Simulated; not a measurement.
# MgO: relaxing cell and atoms, part 2 of 2

Aim: for MgO, 3 runs in a chain (relaxing cell and atoms).

DFT PBE, scalar-relativistic, plane waves, PAW.

## Step 3: Relaxing cell and atoms

It takes the final geometry of step 2: the cell is strained.

Input file input.yaml:

```yaml
crystal:
  lattice:
    - [4.2238979848, 0.0, 0.0]
    - [0.0, 4.2238979848, 0.0]
    - [0.0, 0.0, 4.2715391303]
  atoms:
    - { symbol: Mg, position: [0.0, 0.0, 0.0] }
    - { symbol: Mg, position: [0.0, 0.5, 0.5] }
    - { symbol: Mg, position: [0.5, 0.0, 0.5] }
    - { symbol: Mg, position: [0.5, 0.5, 0.0] }
    - { symbol: O, position: [0.5, 0.0, 0.0] }
    - { symbol: O, position: [0.5, 0.5, 0.5] }
    - { symbol: O, position: [0.0, 0.0, 0.5] }
    - { symbol: O, position: [0.0, 0.5, 0.0] }
scf:
  occupations: { method: methfessel_paxton, width: 0.1 }
output:
  forces: true
  stress: true
  eigenvalues: true
kpoints:
  mp_grid: { grid: [8, 8, 8] }
hamiltonian:
  xc: pbe
relax:
  f_tol: 0.01
  adjacent_minimum: "off"
  cell: { stress_tol: 0.05, fix: [a, b, angles] }
```

Started as:

```bash
dft run input.yaml --threads 4 --pin off --max-ram 14336MiB --backend cpu --events-out ev --progress --plain --runs-dir out
```

Output:

```text
Warning: RAYON_NUM_THREADS=4 ignored (pool sized by the plan → 4); use --threads N
Engine: dft, x86_64-unknown-linux-gnu
Pseudopotentials: kind: paw
Pseudopotential: Mg, paw, valence charge 10, recommended cutoff 420 eV (normal), Mg.paw
Pseudopotential: O, paw, valence charge 6, recommended cutoff 420 eV (normal), O.paw
Functional definition: PBE
  parameter kappa = 0.804
  parameter beta = 0.06672455060314922
  exchange = pbe_x(kappa = kappa, mu = beta*pi^2/3)
  correlation = pbe_c(beta = beta)
Crystal: 8 atoms, lattice volume = 76.210 Å³
Basis set: ecut = 420 eV, 1483 PW (Γ), exchange–correlation on 60×60×60 points (8 copies of the dense FFT grid, shifted against one another)
Bands: 40, of which v1, the nominal top of the filled ones, is band 32 counted from 1 (31 counted from 0)
Symmetry: 64 space group operations
Space group: I4/mmm (ITA 139), of the structure as read, at distance tolerance 4.2e-5 Å
k-points: 75 of 512
Non-local potential: Mg, projectors of the file, l = 0: 3, l = 1: 2, l = 2: 1
Non-local potential: O, projectors of the file, l = 0: 2, l = 1: 2, l = 2: 1
PAW form: soft (Blöchl's): semilocal exchange-correlation on the pseudo side does not see the compensation charge
PAW one-centre angular grid: Mg, 110 points (default); XC on 64 Gauss nodes
PAW one-centre angular grid: O, 110 points (default); XC on 64 Gauss nodes
Initial density: superposition of atomic densities (neutral atoms: chi_scale 0, normalization atom), corrected by the library's trained network
Initial wavefunctions: pseudopotential atomic-orbital guess
Functional: x = pbe(κ = 0.804, μ = 0.2195149727645171), c = pbe(β = 0.06672455060314922)
SCF iter   1: F=—  HF=-9976.550203 eV  |F-HF|=—  |Δ(HF+E_count)|=         —  Δρ=5.22e-4  dr2=2.63e-5  ethr=1.77e-3  ⟨swp⟩=5.9  Hψ=12360  notcnv=0  defer=1
preconditioner: auto → Resta (q_TF=auto, 2.650 Å⁻¹)  ε∞=3.3  [insulator: Δε(μ)=4.539 eV  Ē_g=15.720 eV  σ=0.100 eV  W_gap=1.00  n_scr=26 (ndim 8)  ℏωp=24.1 eV  f_vac=0.000  D(μ)=-0.00/eV (n_scr^D=0)  ε∞_Penn≈3.3]
SCF iter   2: F=—  HF=-9976.548305 eV  |F-HF|=—  |Δ(HF+E_count)|=   1.90e-3  S|Δr|=    0.00e0  Δρ=2.77e-4  dr2=1.04e-5  ethr=4.11e-8  ⟨swp⟩=3.1  Hψ=6966  notcnv=0  defer=9
SCF iter   3: F=—  HF=-9976.548459 eV  |F-HF|=—  |Δ(HF+E_count)|=   1.54e-4  S|Δr|=    0.00e0  Δρ=1.06e-4  dr2=2.47e-6  ethr=1.63e-8  ⟨swp⟩=2.0  Hψ=3972  notcnv=0  defer=9
SCF iter   4: F=-9976.548478 eV  HF=-9976.548478 eV  |F-HF|=5.32e-8  |Δ(HF+E_count)|=   1.84e-5  S|Δr|=    0.00e0  Δρ=1.56e-5  dr2=9.29e-8  ethr=1.56e-10  ⟨swp⟩=6.4  Hψ=14212  notcnv=0
SCF 1 converged in 4 iterations: F = -9976.548478 eV  dr2 = 9.29e-8
relax step   1: F+E_penalty+E_count = -9976.54847767 eV  Δ(F+E_penalty+E_count) = +0.000e0 eV  max|allowed force component| = 6.566e-29 eV/Å  Δτ_max = 0.0000 Å  P = +1.551 GPa  Ω = 76.210 Å³  fix = [a, b, alpha, beta, gamma]  reactions: a +2.241, b +2.241 GPa  (4 SCF iters, dr2 threshold 1.00e-7 eV, accepted)
Crystal: 8 atoms, lattice volume = 76.223 Å³
Initial density: handed on by an earlier stage of this run
Initial wavefunctions: those handed on with the density
iter 1 solved again at ethr=9.92e-10 eV; its pass at ethr=3.10e-3 eV (dr2=6.35e-7 eV) is discarded
SCF iter   1: F=—  HF=-9976.550097 eV  |F-HF|=—  |Δ(HF+E_count)|=         —  Δρ=4.63e-5  dr2=7.25e-7  ethr=9.92e-10  ⟨swp⟩=2.0  Hψ=11938  notcnv=0
preconditioner: auto → Resta (q_TF=auto, 2.650 Å⁻¹)  ε∞=3.3  [insulator: Δε(μ)=4.536 eV  Ē_g=15.718 eV  σ=0.100 eV  W_gap=1.00  n_scr=26 (ndim 8)  ℏωp=24.1 eV  f_vac=0.000  D(μ)=-0.00/eV (n_scr^D=0)  ε∞_Penn≈3.3]
SCF iter   2: F=—  HF=-9976.548438 eV  |F-HF|=—  |Δ(HF+E_count)|=   1.66e-3  S|Δr|=    0.00e0  Δρ=2.42e-5  dr2=2.72e-7  ethr=9.92e-10  ⟨swp⟩=3.3  Hψ=6465  notcnv=0
SCF iter   3: F=—  HF=-9976.548438 eV  |F-HF|=—  |Δ(HF+E_count)|=   1.75e-8  S|Δr|=    0.00e0  Δρ=1.34e-5  dr2=9.54e-8  ethr=4.26e-10  ⟨swp⟩=2.5  Hψ=5183  notcnv=0
SCF iter   4: F=-9976.548438 eV  HF=-9976.548438 eV  |F-HF|=5.61e-9  |Δ(HF+E_count)|=   3.63e-8  S|Δr|=    0.00e0  Δρ=5.63e-6  dr2=5.95e-9  ethr=1.16e-10  ⟨swp⟩=4.0  Hψ=9245  notcnv=0
SCF 2 converged in 4 iterations: F = -9976.548438 eV  dr2 = 5.95e-9
relax step   2: F+E_penalty+E_count = -9976.54843835 eV  Δ(F+E_penalty+E_count) = +3.932e-5 eV  max|allowed force component| = 1.962e-29 eV/Å  Δτ_max = 0.0000 Å  P = +1.524 GPa  Ω = 76.223 Å³  energy of the carried Pulay correction = -5.188e-5 eV  fix = [a, b, alpha, beta, gamma]  reactions: a +2.224, b +2.224 GPa  (4 SCF iters, dr2 threshold 7.39e-8 eV, accepted)
Crystal: 8 atoms, lattice volume = 76.258 Å³
iter 1 solved again at ethr=3.61e-9 eV; its pass at ethr=3.10e-3 eV (dr2=2.31e-6 eV) is discarded
SCF iter   1: F=—  HF=-9976.549981 eV  |F-HF|=—  |Δ(HF+E_count)|=         —  Δρ=7.51e-5  dr2=2.70e-6  ethr=3.61e-9  ⟨swp⟩=2.1  Hψ=11943  notcnv=0
preconditioner: auto → Resta (q_TF=auto, 2.650 Å⁻¹)  ε∞=3.3  [insulator: Δε(μ)=4.531 eV  Ē_g=15.713 eV  σ=0.100 eV  W_gap=1.00  n_scr=26 (ndim 8)  ℏωp=24.1 eV  f_vac=0.000  D(μ)=-0.00/eV (n_scr^D=0)  ε∞_Penn≈3.3]
SCF iter   2: F=—  HF=-9976.548319 eV  |F-HF|=—  |Δ(HF+E_count)|=   1.66e-3  S|Δr|=    0.00e0  Δρ=3.40e-5  dr2=5.98e-7  ethr=3.61e-9  ⟨swp⟩=2.0  Hψ=5400  notcnv=0
SCF iter   3: F=—  HF=-9976.548319 eV  |F-HF|=—  |Δ(HF+E_count)|=   1.15e-7  S|Δr|=    0.00e0  Δρ=1.73e-5  dr2=1.87e-7  ethr=9.34e-10  ⟨swp⟩=2.6  Hψ=5622  notcnv=0
SCF iter   4: F=-9976.548319 eV  HF=-9976.548319 eV  |F-HF|=5.94e-9  |Δ(HF+E_count)|=   8.13e-9  S|Δr|=    0.00e0  Δρ=5.09e-6  dr2=7.97e-9  ethr=5.98e-11  ⟨swp⟩=2.1  Hψ=11657  notcnv=0
SCF 3 converged in 4 iterations: F = -9976.548319 eV  dr2 = 7.97e-9
relax step   3: F+E_penalty+E_count = -9976.54831873 eV  Δ(F+E_penalty+E_count) = +1.196e-4 eV  max|allowed force component| = 1.286e-29 eV/Å  Δτ_max = 0.0000 Å  P = +1.453 GPa  Ω = 76.258 Å³  energy of the carried Pulay correction = -1.848e-4 eV  fix = [a, b, alpha, beta, gamma]  reactions: a +2.180, b +2.180 GPa  (4 SCF iters, dr2 threshold 3.83e-8 eV, accepted)
Initial wavefunctions: pseudopotential atomic-orbital guess (no wavefunctions were taken with the density)
iter 1 solved again at ethr=5.04e-9 eV; its pass at ethr=3.10e-3 eV (dr2=3.22e-6 eV) is discarded
SCF iter   1: F=—  HF=-9976.550258 eV  |F-HF|=—  |Δ(HF+E_count)|=         —  Δρ=3.34e-5  dr2=2.25e-7  ethr=5.04e-9  ⟨swp⟩=3.4  Hψ=21034  notcnv=0
SCF iter   2: F=—  HF=-9976.548598 eV  |F-HF|=—  |Δ(HF+E_count)|=   1.66e-3  S|Δr|=    0.00e0  Δρ=1.90e-5  dr2=1.05e-7  ethr=3.52e-10  ⟨swp⟩=3.6  Hψ=7495  notcnv=0
SCF iter   3: F=—  HF=-9976.548598 eV  |F-HF|=—  |Δ(HF+E_count)|=   1.61e-8  S|Δr|=    0.00e0  Δρ=1.02e-5  dr2=2.18e-8  ethr=1.64e-10  ⟨swp⟩=2.9  Hψ=5634  notcnv=0
SCF iter   4: F=—  HF=-9976.548598 eV  |F-HF|=—  |Δ(HF+E_count)|=   1.14e-8  S|Δr|=    0.00e0  Δρ=4.23e-6  dr2=3.25e-9  ethr=3.40e-11  ⟨swp⟩=2.3  Hψ=5300  notcnv=0
SCF iter   5: F=—  HF=-9976.548598 eV  |F-HF|=—  |Δ(HF+E_count)|=   6.45e-9  S|Δr|=    0.00e0  Δρ=3.75e-7  dr2=8.21e-11  ethr=5.07e-12  ⟨swp⟩=2.0  Hψ=5400  notcnv=0
SCF iter   6: F=-9976.548598 eV  HF=-9976.548598 eV  |F-HF|=0.00e0  |Δ(HF+E_count)|=  1.46e-11  S|Δr|=    0.00e0  Δρ=1.30e-7  dr2=5.14e-12  ethr=1.00e-12  ⟨swp⟩=4.3  Hψ=9461  notcnv=0
SCF 4 converged in 6 iterations: F = -9976.548598 eV  dr2 = 5.14e-12
relax step   4: F+E_penalty+E_count = -9976.54859775 eV  Δ(F+E_penalty+E_count) = -2.790e-4 eV  max|allowed force component| = 1.866e-29 eV/Å  Δτ_max = 0.0000 Å  P = +1.458 GPa  Ω = 76.258 Å³  fix = [a, b, alpha, beta, gamma]  reactions: a +2.183, b +2.183 GPa  stress off target by 8.43e-3 GPa on what of the cell is left free  SCF on the basis re-selected at this cell (its energy is not comparable with the rows above)  (6 SCF iters)
basis re-selected at this cell: Δ(F+E_penalty+E_count) = -2.790e-4 eV, ΔP = +0.005 GPa vs the last step (what re-selecting the basis moved, of the pressure what is left beyond the Pulay correction that the steps carried, after the strain that the cell walked since its last selection, with what the two solves' SCF thresholds leave and, on support functions, any second-order correction that the steps lacked; it is no measure of the basis error at this ecutwfc). This SCF's stress stands 8.43e-3 GPa from its target on what of the cell is left free (relax.cell.stress_tol is 5.00e-2 GPa) and its largest allowed force component is 1.87e-29 eV/Å (relax.f_tol is 1.00e-2 eV/Å): within both
SCF converged after 6 iterations
Stability not checked: this state was not tested for a lower state beside it, because cold or Methfessel-Paxton smearing, or corrected tetrahedra, fill the levels in a way that the test cannot read (fill_not_monotonic; see scf.lower_state_search)
Free energy (F): -9976.548598 eV
Harris-Foulkes:  -9976.548598 eV  (|F-HF|=0.00e0)
Internal energy: -9976.548598 eV  (E = F + TS)
E sigma→0 (E₀):  -9976.548598 eV
Fermi energy:    10.168429 eV
Step filling:    the computed levels leave a gap of 4.5305 eV = 45.3 smearing widths at the electron count; against every level under it full and every level over it empty, smearing changes F+E_penalty+E_count by +1.56e-224 meV and its σ→0 estimate by -4.00e-222 meV
--- Per-component energies (eV) ---
  E_band       = -1186.976008
  E_kinetic    = 1021.088636
  E_local      = -6461.092809  (includes V_loc(G=0)·N_el)
  E_nonlocal   = 571.097374
  E_hartree    = 2235.803070
  E_xc         = -420.433323
  E_vxc        = -538.732302  (∫ρ·V_xc dr)
  E_paw        = -1800.503312  (= ΣΔE_a)
  E_vpaw       = -250.953031  (= ΣTr[D̂ρ^β])
  E_aug_tail   = 0.009901  (compensation charges beyond the density's cutoff)
  E_ewald      = -5122.518136
  E_smearing   = 0.000000  (= −TS)
  E_closure    = 0.000000  (closes the sum)
  Σ components = -9976.548598   (vs F -9976.548598, Δ=0.00e0)
--- Forces (eV/Å), atoms counted from 1 ---
  atom   1  Mg    -0.00000000     0.00000000    -0.00000000
  atom   2  Mg    -0.00000000     0.00000000    -0.00000000
  atom   3  Mg    -0.00000000    -0.00000000    -0.00000000
  atom   4  Mg    -0.00000000     0.00000000     0.00000000
  atom   5  O     -0.00000000     0.00000000     0.00000000
  atom   6  O     -0.00000000     0.00000000     0.00000000
  atom   7  O     -0.00000000    -0.00000000     0.00000000
  atom   8  O      0.00000000    -0.00000000     0.00000000
  max |Σ_I F_I| component: 4.63e-29 eV/Å
--- Stress (GPa, compression-positive) ---
        2.183067      -0.000000      -0.000000
       -0.000000       2.183067       0.000000
       -0.000000      -0.000000       0.008432
  P = ⅓ Tr σ = 1.4582 GPa (14.582 kbar)
--- Band table (eV; the first three rows and the last of 75) ---
  k-point 0: bands = ["-64.4818", "-64.4717", "-64.4712", "-64.4712", "-31.2767", "-31.2707", "-31.2707", "-31.2359", "-31.2359", "-31.2312", "-31.2312", "-31.2285", "-31.2285", "-31.2098", "-31.2029", "-31.2029", "-9.2650", "-7.8067", "-7.7749", "-7.7749", "3.8894", "3.9294", "3.9294", "6.5215", "6.5215", "6.5945", "6.5945", "6.6068", "6.6068", "7.8772", "7.8772", "7.9032", "12.4337", "16.9668", "16.9668", "17.0878", "17.6556", "17.6556", "17.6712", "20.6756"]
  k-point 1: bands = ["-64.4814", "-64.4721", "-64.4712", "-64.4712", "-31.2744", "-31.2692", "-31.2692", "-31.2361", "-31.2361", "-31.2327", "-31.2327", "-31.2276", "-31.2276", "-31.2127", "-31.2039", "-31.2039", "-9.2110", "-7.8631", "-7.7668", "-7.7668", "3.9771", "4.0020", "4.0020", "6.3793", "6.3793", "6.5343", "6.5343", "6.6480", "6.6480", "7.5901", "7.8191", "7.8191", "12.7909", "17.1981", "17.1981", "17.2124", "17.6349", "17.8874", "17.8874", "20.7011"]
  k-point 2: bands = ["-64.4803", "-64.4732", "-64.4712", "-64.4712", "-31.2678", "-31.2649", "-31.2649", "-31.2370", "-31.2370", "-31.2367", "-31.2367", "-31.2248", "-31.2248", "-31.2206", "-31.2067", "-31.2067", "-9.0563", "-8.0239", "-7.7472", "-7.7472", "4.2158", "4.2158", "4.2426", "6.0051", "6.0051", "6.3910", "6.3910", "6.7674", "6.7674", "6.8762", "7.6598", "7.6598", "13.6439", "17.3698", "17.5851", "17.8102", "17.8102", "18.5181", "18.5181", "20.4931"]
  k-point 74: bands = ["-64.4740", "-64.4740", "-64.4740", "-64.4740", "-31.2847", "-31.2847", "-31.2847", "-31.2847", "-31.2163", "-31.2163", "-31.2163", "-31.2163", "-31.2103", "-31.2103", "-31.2103", "-31.2103", "-7.9991", "-7.9991", "-7.9991", "-7.9991", "3.3679", "3.3679", "3.3679", "3.3679", "7.2451", "7.2451", "7.2451", "7.2451", "7.2692", "7.2692", "7.2692", "7.2692", "15.6750", "15.6750", "15.6750", "15.6750", "20.2671", "20.2671", "20.2671", "20.2671"]
--- Relaxed structure (3 steps of the walk, 3 accepted, 1 SCFs on fresh bases) ---
  F+E_penalty+E_count = -9976.54859775 eV   max|allowed force component| = 1.866e-29 eV/Å   (the final SCF, on the basis selected at the relaxed cell)
  cell:  # Å, volume = 76.2582 Å³
    - [4.2238979848, 3.0480154744438495e-127, -1.6022156069697516e-99]
    - [3.0480154744438495e-127, 4.2238979848, 5.4254860559853363e-129]
    - [-1.6202869209855497e-99, 5.4866798564823095e-129, 4.274250635675256]
  atoms:
    - { symbol: Mg, position: [7.396588635629151e-38, 6.305145853532857e-40, -3.4519427079674305e-47] }
    - { symbol: Mg, position: [7.396588635369968e-38, 0.5, 0.5] }
    - { symbol: Mg, position: [0.5, 9.783848015757346e-40, 0.5] }
    - { symbol: Mg, position: [0.5, 0.5, -3.4519427079674305e-47] }
    - { symbol: O, position: [0.5, -8.479334551842941e-40, 3.7242537336539564e-47] }
    - { symbol: O, position: [0.5, 0.5, 0.5] }
    - { symbol: O, position: [-7.440072405140638e-38, -9.349009774899344e-40, 0.5] }
    - { symbol: O, position: [-7.440072396846768e-38, 0.5, 3.3398146385670963e-47] }
```

It took 5.6 s on 4 threads of Intel Xeon 6975P-C (Granite Rapids), shared host; peak memory 0.54 GiB.

Relaxation path:

| step | energy from step 1 (eV/cell) | largest force component (eV/Å) | pressure (GPa) | volume (Å³) |
| --- | --- | --- | --- | --- |
| 1 | 0.0000 | 0.0000 | 1.55 | 76.21 |
| 2 | 0.0000 | 0.0000 | 1.52 | 76.22 |
| 3 | 0.0002 | 0.0000 | 1.45 | 76.26 |
| 4 | -0.0001 | 0.0000 | 1.46 | 76.26 |

Step 1 is the start. Step 4 repeats the geometry before it on a plane-wave basis chosen anew for that cell, so its energy need not be comparable with the rows above.

|  | before | after | change |
| --- | --- | --- | --- |
| a (Å) | 4.224 | 4.224 | 0.0 % |
| b (Å) | 4.224 | 4.224 | 0.0 % |
| c (Å) | 4.272 | 4.274 | +0.1 % |
| volume (Å³/atom) | 9.53 | 9.53 | +0.1 % |
| shortest distance (Å) | 2.112 | 2.112 | 0.0 % |
| space group (0.01 Å) | I4/mmm | I4/mmm | same |

Forces and stress were held to the start's 64 operations: a distortion of lower symmetry was not tested.

## Step 4: Relaxing cell and atoms

It takes the final geometry of step 2: the cell is strained.

Changes to input.yaml since step 3:

```diff
@@ -2,5 +2,5 @@
   lattice:
-    - [4.2238979848, 0.0, 0.0]
-    - [0.0, 4.2238979848, 0.0]
-    - [0.0, 0.0, 4.2715391303]
+    - [4.2706883955, 0.0, 0.0]
+    - [0.0, 4.2706883955, 0.0]
+    - [0.0, 0.0, 4.2434648838]
   atoms:
```

Started as:

```bash
dft run input.yaml --threads 4 --pin off --max-ram 14336MiB --backend cpu --events-out ev --progress --plain --runs-dir out
```

Output, cut to the lines that bear on the results:

```text
Warning: RAYON_NUM_THREADS=4 ignored (pool sized by the plan → 4); use --threads N
[...]
[... 4 set-up lines as earlier in the session ...]
[...]
Crystal: 8 atoms, lattice volume = 77.396 Å³
Basis set: ecut = 420 eV, 1503 PW (Γ), exchange–correlation on 60×60×60 points (8 copies of the dense FFT grid, shifted against one another)
Bands: 40, of which v1, the nominal top of the filled ones, is band 32 counted from 1 (31 counted from 0)
[... 1 set-up line as earlier in the session ...]
Space group: I4/mmm (ITA 139), of the structure as read, at distance tolerance 4.3e-5 Å
k-points: 75 of 512
[...]
SCF iter   1: F=—  HF=-9976.555375 eV  |F-HF|=—  |Δ(HF+E_count)|=         —  Δρ=5.42e-4  dr2=4.81e-5  ethr=1.77e-3  ⟨swp⟩=5.9  Hψ=12375  notcnv=0
[...]
  P = ⅓ Tr σ = -0.7875 GPa (-7.875 kbar)
--- Band table (eV; the first three rows and the last of 75) ---
[...]
--- Relaxed structure (2 steps of the walk, 2 accepted, 1 SCFs on fresh bases) ---
  F+E_penalty+E_count = -9976.55362517 eV   max|allowed force component| = 9.306e-30 eV/Å   (the final SCF, on the basis selected at the relaxed cell)
  cell:  # Å, volume = 77.3911 Å³
    - [4.2706883955, 1.8920149864662927e-129, -1.3653947630713888e-130]
    - [1.8920149864662927e-129, 4.2706883955, 0.0]
    - [-1.3566910514293127e-130, 0.0, 4.243215679037445]
  atoms:
    - { symbol: Mg, position: [1.7202940163886976e-40, 0.0, 0.0] }
    - { symbol: Mg, position: [1.7202940163886976e-40, 0.5, 0.5] }
    - { symbol: Mg, position: [0.5, -7.036873874700874e-261, 0.5] }
    - { symbol: Mg, position: [0.5, 0.5, 2.5026038689788762e-147] }
    - { symbol: O, position: [0.5, 0.0, 2.5026038689788762e-147] }
    - { symbol: O, position: [0.5, 0.5, 0.5] }
    - { symbol: O, position: [1.548264614749828e-39, 1.1767186841322676e-184, 0.5] }
    - { symbol: O, position: [1.548264614749828e-39, 0.5, 7.354491775826673e-186] }
```

It took 5 s on 4 threads of Intel Xeon 6975P-C (Granite Rapids), shared host; peak memory 0.54 GiB.

The steps of the relaxation:

| step | energy from step 1 (eV/cell) | largest force component (eV/Å) | pressure (GPa) | volume (Å³) |
| --- | --- | --- | --- | --- |
| 1 | 0.0000 | 0.0000 | -0.80 | 77.40 |
| 2 | 0.0000 | 0.0000 | -0.79 | 77.39 |
| 3 | 0.0000 | 0.0000 | -0.79 | 77.39 |

Step 1 is the start. Step 3 repeats the geometry before it on a plane-wave basis chosen anew for that cell, so its energy need not be comparable with the rows above.

|  | before | after | change |
| --- | --- | --- | --- |
| a (Å) | 4.271 | 4.271 | 0.0 % |
| b (Å) | 4.271 | 4.271 | 0.0 % |
| c (Å) | 4.243 | 4.243 | 0.0 % |
| volume (Å³/atom) | 9.67 | 9.67 | 0.0 % |
| shortest distance (Å) | 2.122 | 2.122 | 0.0 % |
| space group (0.01 Å) | I4/mmm | I4/mmm | same |

The run keeps the 64 symmetry operations of the start, so it could not have lowered the symmetry.

## Step 5: The runs side by side

What follows sums up all 2 parts.

| step | volume (Å³/atom) | pressure (GPa) | energy above the lowest (meV/atom) | gap on the mesh (eV) | time |
| --- | --- | --- | --- | --- | --- |
| 2 | 9.62 | 0.0 | 0.0 | 4.46 | 6 s |
| 3 | 9.53 | 1.5 | 0.9 | 4.53 | 5.6 s |
| 4 | 9.67 | -0.8 | 0.3 | 4.40 | 5 s |

```
            quantity                                                                      value
relaxed cell, step 2  a = 4.254 Å, b = 4.254 Å, c = 4.254 Å, α = 90.00°, β = 90.00°, γ = 90.00°
```

**Reading.** Measured lattice constant a of MgO: 4.2118 Å (300 K; powder; “Disentangling orbital and spin exchange interactions for Co^2+ on a rocksalt lattice”, 2018, arxiv:1807.05012). This calculation gives 4.254 Å (+1.0 %). 4 values of this kind are on record (4.2118 to 4.21322 Å); this one was drawn at random among those near their median, those with a stated uncertainty first. That is the cell relaxed with PBE, without thermal expansion or zero-point motion.
